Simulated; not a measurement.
# HfN: a stacking-fault curve, part 2 of 2

The task, for HfN: slide the crystal rigidly across a (0 0 1) plane.

DFT PBEsol, scalar-relativistic, plane waves, PAW. The steps go on from the part before.

## 4. f = 0.200

The input, input.yaml:

```yaml
crystal:
  lattice:
    - [-3.1277072927, 0.0, 0.0]
    - [-1.5638536463, -2.7086739711, 0.0]
    - [-0.6255414585, 0.0, 10.7818718217]
  atoms:
    - { symbol: Hf, position: [0.6041666667, 0.6666666667, 0.3125] }
    - { symbol: Hf, position: [0.5041666667, 0.6666666667, 0.8125] }
    - { symbol: Hf, position: [0.3208333333, 0.3333333333, 0.0625] }
    - { symbol: Hf, position: [0.2208333333, 0.3333333333, 0.5625] }
    - { symbol: "N", position: [-0.0875, 1.0, 0.4375] }
    - { symbol: "N", position: [-0.1875, 1.0, 0.9375] }
    - { symbol: "N", position: [-0.0375, 1.0, 0.1875] }
    - { symbol: "N", position: [-0.1375, 1.0, 0.6875] }
basis:
  ecutwfc: 420
kpoints:
  mp_grid: { grid: [17, 17, 5] }
hamiltonian:
  xc: pbesol
scf:
  occupations: { method: gaussian, width: 0.15 }
output:
  forces: true
  stress: true
  eigenvalues: true
  write_density: true
  write_potential: true
  elf: true
  volumetric_format: npy
```

Command:

```bash
dft run input.yaml --threads 2 --pin off --max-ram 5120MiB --backend cpu --events-out ev --progress --plain --runs-dir out
```

Output:

```text
Warning: RAYON_NUM_THREADS=2 ignored (pool sized by the plan → 2); use --threads N
Engine: dft, aarch64-unknown-linux-gnu
Pseudopotentials: kind: paw
Pseudopotential: Hf, paw, valence charge 26, recommended cutoff 420 eV (normal), Hf.paw
Pseudopotential: N, paw, valence charge 5, recommended cutoff 420 eV (normal), N.paw
Functional definition: PBEsol
  exchange = pbesol_x
  correlation = pbesol_c
Crystal: 8 atoms, lattice volume = 91.343 Å³
Basis set: ecut = 420 eV, 1779 PW (Γ), exchange–correlation on 48×48×150 points (8 copies of the dense FFT grid, shifted against one another)
Bands: 75, of which v1, the nominal top of the filled ones, is band 62 counted from 1 (61 counted from 0)
Symmetry: 1 space group operations
Space group: P1 (ITA 1), of the structure as read, at distance tolerance 4.5e-5 Å
k-points: 723 of 1445 (time reversal used)
Non-local potential: Hf, projectors of the file, l = 0: 3, l = 1: 2, l = 2: 2, l = 3: 3
Non-local potential: N, projectors of the file, l = 0: 2, l = 1: 2, l = 2: 1
PAW form: soft (Blöchl's): semilocal exchange-correlation on the pseudo side does not see the compensation charge
PAW frozen core: Hf, regenerated for the run's functional, and the local potential with it (the file was generated under x = pbe(κ = 0.804, μ = 0.2195149727645171), c = pbe(β = 0.06672455060314922))
PAW frozen core: N, regenerated for the run's functional, and the local potential with it (the file was generated under x = pbe(κ = 0.804, μ = 0.2195149727645171), c = pbe(β = 0.06672455060314922))
PAW one-centre angular grid: Hf, 590 points (default); XC on 64 Gauss nodes
PAW one-centre angular grid: N, 110 points (default); XC on 64 Gauss nodes
Initial density: superposition of atomic densities (neutral atoms: chi_scale 0, normalization atom), corrected by the library's trained network
Initial wavefunctions: pseudopotential atomic-orbital guess
Functional: x = pbesol(κ = 0.804, μ = 0.12345679012345678), c = pbesol(β = 0.046)
SCF iter   1: F=—  HF=-63919.660240 eV  |F-HF|=—  |Δ(HF+E_count)|=         —  Δρ=1.04e-2  dr2=1.63e-1  ethr=1.77e-3  ⟨swp⟩=4.7  Hψ=162745  notcnv=0  defer=104
preconditioner: auto → Kerker (q_TF=auto, 2.871 Å⁻¹)  [metal: Δε(μ)=0.002 eV  Ē_g=18.128 eV  σ=0.150 eV  W_gap=0.01  n_scr=42 (ndim 8)  ℏωp=41.8 eV  f_vac=0.000  D(μ)=1.69/eV (n_scr^D=6)]
SCF iter   2: F=—  HF=-63919.639732 eV  |F-HF|=—  |Δ(HF+E_count)|=   2.05e-2  Δρ=4.06e-3  dr2=3.60e-2  ethr=1.31e-4  ⟨swp⟩=1.1  Hψ=62973  notcnv=0  defer=192
SCF iter   3: F=—  HF=-63919.636835 eV  |F-HF|=—  |Δ(HF+E_count)|=   2.90e-3  Δρ=1.42e-3  dr2=6.62e-3  ethr=2.90e-5  ⟨swp⟩=2.2  Hψ=73281  notcnv=0  defer=192
SCF iter   4: F=—  HF=-63919.636486 eV  |F-HF|=—  |Δ(HF+E_count)|=   3.49e-4  Δρ=7.42e-4  dr2=1.28e-3  ethr=5.34e-6  ⟨swp⟩=2.0  Hψ=89801  notcnv=0  defer=192
SCF iter   5: F=—  HF=-63919.636116 eV  |F-HF|=—  |Δ(HF+E_count)|=   3.70e-4  Δρ=3.46e-4  dr2=3.22e-4  ethr=1.03e-6  ⟨swp⟩=2.0  Hψ=77399  notcnv=0  defer=192
SCF iter   6: F=—  HF=-63919.636058 eV  |F-HF|=—  |Δ(HF+E_count)|=   5.86e-5  Δρ=8.34e-5  dr2=1.81e-5  ethr=2.60e-7  ⟨swp⟩=2.8  Hψ=84527  notcnv=0  defer=192
SCF iter   7: F=—  HF=-63919.636068 eV  |F-HF|=—  |Δ(HF+E_count)|=   9.87e-6  Δρ=4.73e-5  dr2=3.22e-6  ethr=1.46e-8  ⟨swp⟩=2.0  Hψ=96079  notcnv=0  defer=224
SCF iter   8: F=—  HF=-63919.636067 eV  |F-HF|=—  |Δ(HF+E_count)|=   6.99e-7  Δρ=2.69e-5  dr2=2.16e-6  ethr=2.60e-9  ⟨swp⟩=2.0  Hψ=95143  notcnv=0  defer=224
SCF iter   9: F=—  HF=-63919.636066 eV  |F-HF|=—  |Δ(HF+E_count)|=   7.51e-7  Δρ=1.12e-5  dr2=2.07e-7  ethr=1.74e-9  ⟨swp⟩=2.0  Hψ=92872  notcnv=0  defer=224
SCF iter  10: F=-63919.636066 eV  HF=-63919.636066 eV  |F-HF|=5.10e-8  |Δ(HF+E_count)|=   3.32e-8  Δρ=6.31e-6  dr2=6.50e-8  ethr=8.06e-11  ⟨swp⟩=14.8  Hψ=465089  notcnv=0
SCF 1 converged in 10 iterations: F = -63919.636066 eV  dr2 = 6.50e-8
SCF converged after 10 iterations
Free energy (F): -63919.636066 eV
Harris-Foulkes:  -63919.636066 eV  (|F-HF|=5.10e-8)
Internal energy: -63919.616123 eV  (E = F + TS)
E sigma→0 (E₀):  -63919.626094 eV
Entropy (-TS):   -0.019943 eV (-2.493 meV/atom)
Fermi energy:    23.456909 eV
--- Per-component energies (eV) ---
  E_band       = 741.333897
  E_kinetic    = 2235.323772
  E_local      = -18882.174036  (includes V_loc(G=0)·N_el)
  E_nonlocal   = -4768.594241
  E_hartree    = 8969.013017
  E_xc         = -1437.595578
  E_vxc        = -1379.990395  (∫ρ·V_xc dr)
  E_paw        = -27721.001826  (= ΣΔE_a)
  E_vpaw       = 5598.742814  (= ΣTr[D̂ρ^β])
  E_aug_tail   = 0.000372  (compensation charges beyond the density's cutoff)
  E_ewald      = -22319.704365
  E_core_change = 5.116762  (= ΣΔE_core)
  E_smearing   = -0.019943  (= −TS)
  E_closure    = -0.000000  (closes the sum)
  Σ components = -63919.636066   (vs F -63919.636066, Δ=0.00e0)
--- Forces (eV/Å), atoms counted from 1 ---
  atom   1  Hf    -0.18150581    -0.02600442    -0.10864123
  atom   2  Hf    -0.11185925    -0.14764465    -0.95259584
  atom   3  Hf     3.43795092    -1.53291866     3.98873452
  atom   4  Hf    -0.11897032     0.03077868     0.27301527
  atom   5  N      0.15340143    -0.04127790    -0.00495207
  atom   6  N     -3.64619928     2.18601439    -3.00392861
  atom   7  N      0.34888422    -0.45934897    -0.09203565
  atom   8  N      0.11833700    -0.00957779    -0.09960788
  max |Σ_I F_I| component: 3.89e-5 eV/Å
--- Stress (GPa, compression-positive) ---
        5.671499      -0.916175       8.624073
       -0.916175       4.195815      -5.970941
        8.624072      -5.970941      10.272920
  P = ⅓ Tr σ = 6.7134 GPa (67.134 kbar)
--- Band table (eV; the first three rows and the last of 723) ---
  k-point 0: bands = ["-38.8220", "-38.7143", "-38.6631", "-38.5801", "-8.2057", "-7.8236", "-7.6650", "-7.2286", "-7.2244", "-7.2185", "-7.1756", "-7.1174", "-7.1040", "-7.0923", "-7.0042", "-6.9609", "6.3078", "7.5927", "7.6322", "9.2788", "11.2472", "11.2503", "11.2509", "11.2584", "11.2936", "11.2955", "11.3550", "11.3580", "11.3616", "11.3631", "11.3779", "11.3968", "11.3978", "11.4113", "11.4369", "11.4446", "11.4571", "11.4686", "11.4715", "11.4791", "11.4944", "11.5064", "11.5176", "11.5362", "11.5456", "11.5581", "11.5918", "11.6004", "14.8386", "17.3662", "17.4943", "18.6102", "18.6711", "18.7853", "19.0148", "19.2089", "19.3595", "19.6564", "20.2315", "21.4778", "22.7682", "23.4323", "24.1713", "24.6760", "24.9797", "25.1354", "25.3703", "25.4820", "25.6523", "25.9522", "26.0704", "26.3428", "26.5743", "26.8844", "27.1227"]
  k-point 1: bands = ["-38.8219", "-38.7143", "-38.6631", "-38.5802", "-8.1853", "-7.9070", "-7.5793", "-7.2494", "-7.2245", "-7.2186", "-7.1755", "-7.1191", "-7.1041", "-7.0920", "-7.0046", "-6.9609", "6.3677", "7.1884", "8.0666", "9.1791", "11.2479", "11.2502", "11.2509", "11.2582", "11.2936", "11.2954", "11.3549", "11.3580", "11.3615", "11.3633", "11.3779", "11.3971", "11.3980", "11.4108", "11.4363", "11.4442", "11.4574", "11.4705", "11.4715", "11.4800", "11.4944", "11.5069", "11.5169", "11.5364", "11.5454", "11.5580", "11.5918", "11.5924", "14.9804", "16.6582", "18.1583", "18.5982", "18.7147", "18.8754", "18.9321", "19.2437", "19.4132", "19.6615", "20.1731", "21.0823", "22.9295", "23.6038", "24.2751", "24.6843", "24.8595", "25.1112", "25.4100", "25.5236", "25.6301", "25.7624", "25.9336", "26.2790", "26.5844", "26.8537", "27.3012"]
  k-point 2: bands = ["-38.8219", "-38.7144", "-38.6629", "-38.5802", "-8.1280", "-8.0203", "-7.4670", "-7.3033", "-7.2246", "-7.2185", "-7.1753", "-7.1214", "-7.1043", "-7.0915", "-7.0051", "-6.9609", "6.5421", "6.8262", "8.5119", "8.9059", "11.2492", "11.2502", "11.2510", "11.2578", "11.2936", "11.2953", "11.3547", "11.3580", "11.3615", "11.3635", "11.3780", "11.3977", "11.3982", "11.4102", "11.4355", "11.4438", "11.4576", "11.4715", "11.4726", "11.4831", "11.4944", "11.5093", "11.5142", "11.5367", "11.5448", "11.5580", "11.5795", "11.5918", "15.3715", "15.9604", "18.4503", "18.6025", "18.8235", "18.8758", "19.1244", "19.3670", "19.5671", "19.7057", "20.0378", "20.3541", "23.0901", "23.9394", "24.4009", "24.5961", "24.8154", "25.1211", "25.2967", "25.5409", "25.5849", "25.7132", "25.8668", "26.1259", "26.2015", "26.9090", "27.5971"]
  k-point 722: bands = ["-38.7661", "-38.6589", "-38.6097", "-38.5278", "-8.1576", "-8.1200", "-7.9755", "-7.8095", "-7.7281", "-7.5399", "-7.4522", "-7.4248", "-7.3581", "-7.2825", "-7.2264", "-7.1629", "7.9501", "8.2490", "8.3169", "8.6340", "11.2676", "11.2734", "11.2890", "11.2936", "11.3053", "11.3159", "11.3279", "11.3731", "11.3815", "11.3941", "11.4025", "11.4113", "11.4163", "11.4421", "11.4459", "11.4508", "11.4597", "11.4830", "11.4953", "11.5016", "11.5083", "11.5167", "11.5316", "11.5350", "11.5435", "11.5490", "11.5740", "11.6028", "15.3674", "16.4270", "17.1591", "17.5637", "17.6131", "17.9190", "17.9868", "18.4372", "18.7540", "19.3483", "19.8382", "20.3346", "21.3493", "22.7592", "23.6828", "25.3196", "26.7259", "27.6347", "27.8371", "28.0199", "28.2824", "28.5186", "28.7081", "29.0761", "29.2799", "29.3422", "29.5134"]
```

Wall time 7.2 min (2 threads of Arm Neoverse V1, shared host); peak memory 3.1 GiB.

Density in a lattice plane of the grid's cell (edges 3.13 and 10.80 Å, at 0.000 of the third edge), which holds N.

Ten even steps from '0' (0.17 e/Å³) to '9' (3.60 e/Å³):
```
300069
200037
001000
012100
100013
600039
400027
001000
002100
200002
910029
610016
001100
001200
310002
930017
720004
100100
001210
000023
```
Columns run along the first of these edges and rows up along the second, over one cell in 6 and 20 even steps from the bottom left corner. Atoms in the plane (fractional): N at (0.91, 0.44), N at (0.81, 0.94), N at (0.96, 0.19), N at (0.86, 0.69).

ELF in the same plane.

Values, 12 rows by 6 columns:
```
0.81 0.39 0.11 0.54 0.73 0.32
0.19 0.19 0.37 0.16 0.17 0.29
0.73 0.21 0.11 0.14 0.66 0.79
0.72 0.59 0.12 0.32 0.79 0.34
0.24 0.13 0.35 0.25 0.14 0.29
0.77 0.36 0.12 0.12 0.49 0.78
0.52 0.74 0.18 0.17 0.74 0.52
0.30 0.13 0.28 0.33 0.13 0.27
0.79 0.54 0.13 0.12 0.30 0.76
0.31 0.79 0.33 0.12 0.61 0.71
0.38 0.22 0.23 0.34 0.13 0.22
0.65 0.20 0.09 0.15 0.64 0.82
```
Columns run along the first of these edges and rows up along the second, over one cell in 6 and 12 even steps from the bottom left corner. Atoms in the plane (fractional): N at (0.91, 0.44), N at (0.81, 0.94), N at (0.96, 0.19), N at (0.86, 0.69).

Both are smooth fields of the valence electrons: close to the nuclei they are not physical.

The highest ELF values outside the cores: 0.83 in the shell around N, 0.7 Å from N; 0.83 beside N, off the lines to its neighbours, 0.7 Å from N; 0.55 between the atoms, 1.8 Å from Hf.

## 5. f = 0.400

The input, input.yaml:

```yaml
crystal:
  lattice:
    - [-3.1277072927, 0.0, 0.0]
    - [-1.5638536463, -2.7086739711, 0.0]
    - [-1.2510829171, 0.0, 10.7818718217]
  atoms:
    - { symbol: Hf, position: [0.5416666667, 0.6666666667, 0.3125] }
    - { symbol: Hf, position: [0.3416666667, 0.6666666667, 0.8125] }
    - { symbol: Hf, position: [0.3083333333, 0.3333333333, 0.0625] }
    - { symbol: Hf, position: [0.1083333333, 0.3333333333, 0.5625] }
    - { symbol: "N", position: [-0.175, 1.0, 0.4375] }
    - { symbol: "N", position: [-0.375, 1.0, 0.9375] }
    - { symbol: "N", position: [-0.075, 1.0, 0.1875] }
    - { symbol: "N", position: [-0.275, 1.0, 0.6875] }
basis:
  ecutwfc: 420
kpoints:
  mp_grid: { grid: [17, 17, 5] }
hamiltonian:
  xc: pbesol
scf:
  occupations: { method: gaussian, width: 0.15 }
output:
  forces: true
  stress: true
  eigenvalues: true
```

Command:

```bash
dft run input.yaml --threads 2 --pin off --max-ram 5120MiB --backend cpu --events-out ev --progress --plain --runs-dir out
```

Output, cut to the lines that bear on the results:

```text
Warning: RAYON_NUM_THREADS=2 ignored (pool sized by the plan → 2); use --threads N
[...]
[... 4 set-up lines as earlier in the session ...]
[...]
Crystal: 8 atoms, lattice volume = 91.343 Å³
Basis set: ecut = 420 eV, 1777 PW (Γ), exchange–correlation on 48×48×150 points (8 copies of the dense FFT grid, shifted against one another)
Bands: 75, of which v1, the nominal top of the filled ones, is band 62 counted from 1 (61 counted from 0)
[... 2 set-up lines as earlier in the session ...]
k-points: 723 of 1445 (time reversal used)
[...]
SCF converged after 12 iterations
Free energy (F): -63916.960973 eV
[...]
E sigma→0 (E₀):  -63916.950050 eV
Entropy (-TS):   -0.021844 eV (-2.731 meV/atom)
Fermi energy:    23.472478 eV
[...]
--- Forces (eV/Å), atoms counted from 1 ---
  atom   1  Hf    -0.08712010    -0.25663959    -0.22446894
  atom   2  Hf    -0.15863176    -0.52485985    -2.40319613
  atom   3  Hf     3.34915647    -7.11052492    14.67876586
  atom   4  Hf    -0.01918616    -0.16577677     0.39672031
  atom   5  N      0.02172858     0.13918023     0.02158041
  atom   6  N     -3.35185607     8.81843002   -12.07378400
  atom   7  N      0.18792097    -0.96800134    -0.37763607
  atom   8  N      0.05799042     0.06821751    -0.01798289
[...]
--- Stress (GPa, compression-positive) ---
        4.073470      -2.570616       8.507910
       -2.570616      17.295502     -21.878431
        8.507910     -21.878432      36.485230
  P = ⅓ Tr σ = 19.2847 GPa (192.847 kbar)
--- Band table (eV; the first three rows and the last of 723) ---
[...]
```

Run time: 5.9 min. Hardware: 2 threads of Arm Neoverse V1, shared host; peak memory 3.2 GiB.

## 6. Point f = 0.100

The input, input.yaml:

```yaml
crystal:
  lattice:
    - [-3.1277072927, 0.0, 0.0]
    - [-1.5638536463, -2.7086739711, 0.0]
    - [-0.3127707293, 0.0, 10.7818718217]
  atoms:
    - { symbol: Hf, position: [0.6354166667, 0.6666666667, 0.3125] }
    - { symbol: Hf, position: [0.5854166667, 0.6666666667, 0.8125] }
    - { symbol: Hf, position: [0.3270833333, 0.3333333333, 0.0625] }
    - { symbol: Hf, position: [0.2770833333, 0.3333333333, 0.5625] }
    - { symbol: "N", position: [-0.04375, 1.0, 0.4375] }
    - { symbol: "N", position: [-0.09375, 1.0, 0.9375] }
    - { symbol: "N", position: [-0.01875, 1.0, 0.1875] }
    - { symbol: "N", position: [-0.06875, 1.0, 0.6875] }
basis:
  ecutwfc: 420
kpoints:
  mp_grid: { grid: [17, 17, 5] }
hamiltonian:
  xc: pbesol
scf:
  occupations: { method: gaussian, width: 0.15 }
output:
  forces: true
  stress: true
  eigenvalues: true
```

Command:

```bash
dft run input.yaml --threads 2 --pin off --max-ram 5120MiB --backend cpu --events-out ev --progress --plain --runs-dir out
```

Output:

```text
Warning: RAYON_NUM_THREADS=2 ignored (pool sized by the plan → 2); use --threads N
[... 7 set-up lines as earlier in the session ...]
Crystal: 8 atoms, lattice volume = 91.343 Å³
Basis set: ecut = 420 eV, 1769 PW (Γ), exchange–correlation on 48×48×150 points (8 copies of the dense FFT grid, shifted against one another)
Bands: 75, of which v1, the nominal top of the filled ones, is band 62 counted from 1 (61 counted from 0)
[... 2 set-up lines as earlier in the session ...]
k-points: 723 of 1445 (time reversal used)
[... 10 set-up lines as earlier in the session ...]
SCF iter   1: F=—  HF=-63920.525137 eV  |F-HF|=—  |Δ(HF+E_count)|=         —  Δρ=8.83e-3  dr2=6.55e-2  ethr=1.77e-3  ⟨swp⟩=4.6  Hψ=160502  notcnv=0  defer=130
preconditioner: auto → Kerker (q_TF=auto, 2.871 Å⁻¹)  [metal: Δε(μ)=0.004 eV  Ē_g=18.179 eV  σ=0.150 eV  W_gap=0.02  n_scr=42 (ndim 8)  ℏωp=41.8 eV  f_vac=0.000  D(μ)=1.80/eV (n_scr^D=6)]
SCF iter   2: F=—  HF=-63920.512496 eV  |F-HF|=—  |Δ(HF+E_count)|=   1.26e-2  Δρ=3.35e-3  dr2=9.47e-3  ethr=5.28e-5  ⟨swp⟩=2.0  Hψ=71233  notcnv=0  defer=169
SCF iter   3: F=—  HF=-63920.511671 eV  |F-HF|=—  |Δ(HF+E_count)|=   8.25e-4  Δρ=1.22e-3  dr2=1.80e-3  ethr=7.64e-6  ⟨swp⟩=2.0  Hψ=70068  notcnv=0  defer=169
SCF iter   4: F=—  HF=-63920.511592 eV  |F-HF|=—  |Δ(HF+E_count)|=   7.94e-5  Δρ=4.03e-4  dr2=2.30e-4  ethr=1.46e-6  ⟨swp⟩=2.0  Hψ=92771  notcnv=0  defer=169
SCF iter   5: F=—  HF=-63920.511449 eV  |F-HF|=—  |Δ(HF+E_count)|=   1.43e-4  Δρ=2.19e-4  dr2=6.07e-5  ethr=1.85e-7  ⟨swp⟩=2.0  Hψ=94945  notcnv=0  defer=169
SCF iter   6: F=—  HF=-63920.511438 eV  |F-HF|=—  |Δ(HF+E_count)|=   1.07e-5  Δρ=4.60e-5  dr2=5.35e-6  ethr=4.90e-8  ⟨swp⟩=2.4  Hψ=87326  notcnv=0  defer=169
SCF iter   7: F=—  HF=-63920.511438 eV  |F-HF|=—  |Δ(HF+E_count)|=   1.18e-7  Δρ=2.43e-5  dr2=1.02e-6  ethr=4.31e-9  ⟨swp⟩=2.0  Hψ=94903  notcnv=0  defer=169
SCF iter   8: F=—  HF=-63920.511438 eV  |F-HF|=—  |Δ(HF+E_count)|=   2.38e-7  Δρ=1.05e-5  dr2=4.35e-7  ethr=8.23e-10  ⟨swp⟩=2.0  Hψ=94646  notcnv=0  defer=169
SCF iter   9: F=—  HF=-63920.511438 eV  |F-HF|=—  |Δ(HF+E_count)|=   1.27e-7  Δρ=6.38e-6  dr2=1.08e-7  ethr=3.51e-10  ⟨swp⟩=2.0  Hψ=71212  notcnv=0  defer=169
```

Run time: 4.3 min. Hardware: 2 threads of Arm Neoverse V1, shared host.

Time ran out before the run ended; nothing from it is used below.

## 7. The scan collected

| point | energy above the reference (meV/cell) | pressure (GPa) | largest force (eV/Å) |
| --- | --- | --- | --- |
| f = 0.200 | 1170.4 | 6.7 | 5.48 |
| f = 0.400 | 3845.5 | 19.3 | 16.65 |

## 8. What came out

This closing draws on all 2 parts.

```
         quantity                         value
  points finished                             2
costliest of them  3845.5 meV/cell at f = 0.400
```

What this shows: No fit is made from so few points. Spin-orbit coupling is left out for Hf. Where forces pass 15 eV/Å atoms stand far too close, the PAW spheres overlap strongly and those numbers are rough.
